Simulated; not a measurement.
Debugging a charge-density difference against the sublattices of CsMgF3, space group Pm-3m (Python API).

`csmgf3.py`:
```python
import dft as az
import numpy as np

VECTORS = np.array([
    [4.252307, 0.0, 0.0],
    [0.0, 4.252307, 0.0],
    [0.0, 0.0, 4.252307],
])
SITES = [
    ("Cs", (0.0, 0.0, 0.0)),
    ("Mg", (0.5, 0.5, 0.5)),
    ("F", (0.0, 0.5, 0.5)),
    ("F", (0.5, 0.0, 0.5)),
    ("F", (0.5, 0.5, 0.0)),
]


def build(cell):
    crystal = az.Crystal(lattice=az.Lattice.of(cell))
    for symbol, position in SITES:
        crystal = crystal.atom(symbol, position)
    return crystal


def main() -> None:
    def solve(crystal):
        return (
            crystal.calculation()
            .occupations("Marzari-Vanderbilt")
            .functional("pbesol")
            .basis(460, grid_basis="typed")
            .kpoints(4, 4, 4)
            .density()
            .run(threads=1)
        )


    whole = solve(build(VECTORS))
    difference = whole.density().channels[0].density_e_per_ang3.copy()
    binding = whole.report["free_energy_ev"]
    for element in ["Cs", "Mg", "F"]:
        part = az.Crystal(lattice=az.Lattice.of(VECTORS))
        for symbol, position in SITES:
            if symbol == element:
                part = part.atom(symbol, position)
        alone = solve(part)
        difference -= alone.density().channels[0].density_e_per_ang3
        binding -= alone.report["total_energy"]
        print(f"{element} sublattice: {alone.report['n_electrons']:g} electrons, {alone.report['n_iterations']} iterations")

    voxel = abs(np.linalg.det(VECTORS)) / difference.size
    print(f"energy of the crystal less its unpolarised sublattices: {binding / len(SITES):.4f} eV/atom")
    print(f"net charge of the difference {difference.sum() * voxel:.5f} e, charge moved {0.5 * np.abs(difference).sum() * voxel:.3f} e")
    print(f"extremes {difference.min():.4f} and {difference.max():.4f} e/A^3")
    for (symbol, position) in SITES:
        index = tuple(int(round(p * n)) % n for p, n in zip(position, difference.shape))
        print(f"  change of the pseudo-density at the grid point nearest {symbol}: {difference[index]:+.4f} e/A^3")


if __name__ == "__main__":
    main()
```

Output of `python csmgf3.py`:
```text
Traceback (most recent call last):
  File "csmgf3.py", line 61, in <module>
    main()
    ~~~~^^
  File "csmgf3.py", line 48, in main
    binding -= alone.report["total_energy"]
               ~~~~~~~~~~~~^^^^^^^^^^^^^^^^
KeyError: 'total_energy'
```

Why does it end like this?

The fault: the report has no such key (the free energy stands under free_energy_ev). The correction:

`csmgf3.py`:
```python
import dft as az
import numpy as np

VECTORS = np.array([
    [4.252307, 0.0, 0.0],
    [0.0, 4.252307, 0.0],
    [0.0, 0.0, 4.252307],
])
SITES = [
    ("Cs", (0.0, 0.0, 0.0)),
    ("Mg", (0.5, 0.5, 0.5)),
    ("F", (0.0, 0.5, 0.5)),
    ("F", (0.5, 0.0, 0.5)),
    ("F", (0.5, 0.5, 0.0)),
]


def build(cell):
    crystal = az.Crystal(lattice=az.Lattice.of(cell))
    for symbol, position in SITES:
        crystal = crystal.atom(symbol, position)
    return crystal


def main() -> None:
    def solve(crystal):
        return (
            crystal.calculation()
            .occupations("Marzari-Vanderbilt")
            .functional("pbesol")
            .basis(460, grid_basis="typed")
            .kpoints(4, 4, 4)
            .density()
            .run(threads=1)
        )


    whole = solve(build(VECTORS))
    difference = whole.density().channels[0].density_e_per_ang3.copy()
    binding = whole.report["free_energy_ev"]
    for element in ["Cs", "Mg", "F"]:
        part = az.Crystal(lattice=az.Lattice.of(VECTORS))
        for symbol, position in SITES:
            if symbol == element:
                part = part.atom(symbol, position)
        alone = solve(part)
        difference -= alone.density().channels[0].density_e_per_ang3
        binding -= alone.report["free_energy_ev"]
        print(f"{element} sublattice: {alone.report['n_electrons']:g} electrons, {alone.report['n_iterations']} iterations")

    voxel = abs(np.linalg.det(VECTORS)) / difference.size
    print(f"energy of the crystal less its unpolarised sublattices: {binding / len(SITES):.4f} eV/atom")
    print(f"net charge of the difference {difference.sum() * voxel:.5f} e, charge moved {0.5 * np.abs(difference).sum() * voxel:.3f} e")
    print(f"extremes {difference.min():.4f} and {difference.max():.4f} e/A^3")
    for (symbol, position) in SITES:
        index = tuple(int(round(p * n)) % n for p, n in zip(position, difference.shape))
        print(f"  change of the pseudo-density at the grid point nearest {symbol}: {difference[index]:+.4f} e/A^3")


if __name__ == "__main__":
    main()
```

After the fix:

Output of `python csmgf3.py`:
```text
Cs sublattice: 9 electrons, 6 iterations
Mg sublattice: 10 electrons, 6 iterations
F sublattice: 21 electrons, 7 iterations
energy of the crystal less its unpolarised sublattices: -4.4522 eV/atom
net charge of the difference -0.00000 e, charge moved 0.972 e
extremes -0.0627 and 0.1598 e/A^3
  change of the pseudo-density at the grid point nearest Cs: -0.0165 e/A^3
  change of the pseudo-density at the grid point nearest Mg: -0.0254 e/A^3
  change of the pseudo-density at the grid point nearest F: +0.0725 e/A^3
  change of the pseudo-density at the grid point nearest F: +0.0725 e/A^3
  change of the pseudo-density at the grid point nearest F: +0.0725 e/A^3
```

Notes:
- The fields are valence quantities on the plane-wave grid; their values near the nuclei depend on the potentials.
- This cell is a computed structure, which may not be the phase found in nature.
- Charge moved counts every rearrangement, bonding and polarisation too, and is no transfer between atoms; the bare sublattices are artificial references. Values near the nuclei depend on the potentials.
- Timing: 2.8 s on 1 thread of Arm Neoverse V2, with other jobs on the host, peak memory 0.38 GiB.

(Lines on the test bed's own set-up are left out of the output.)
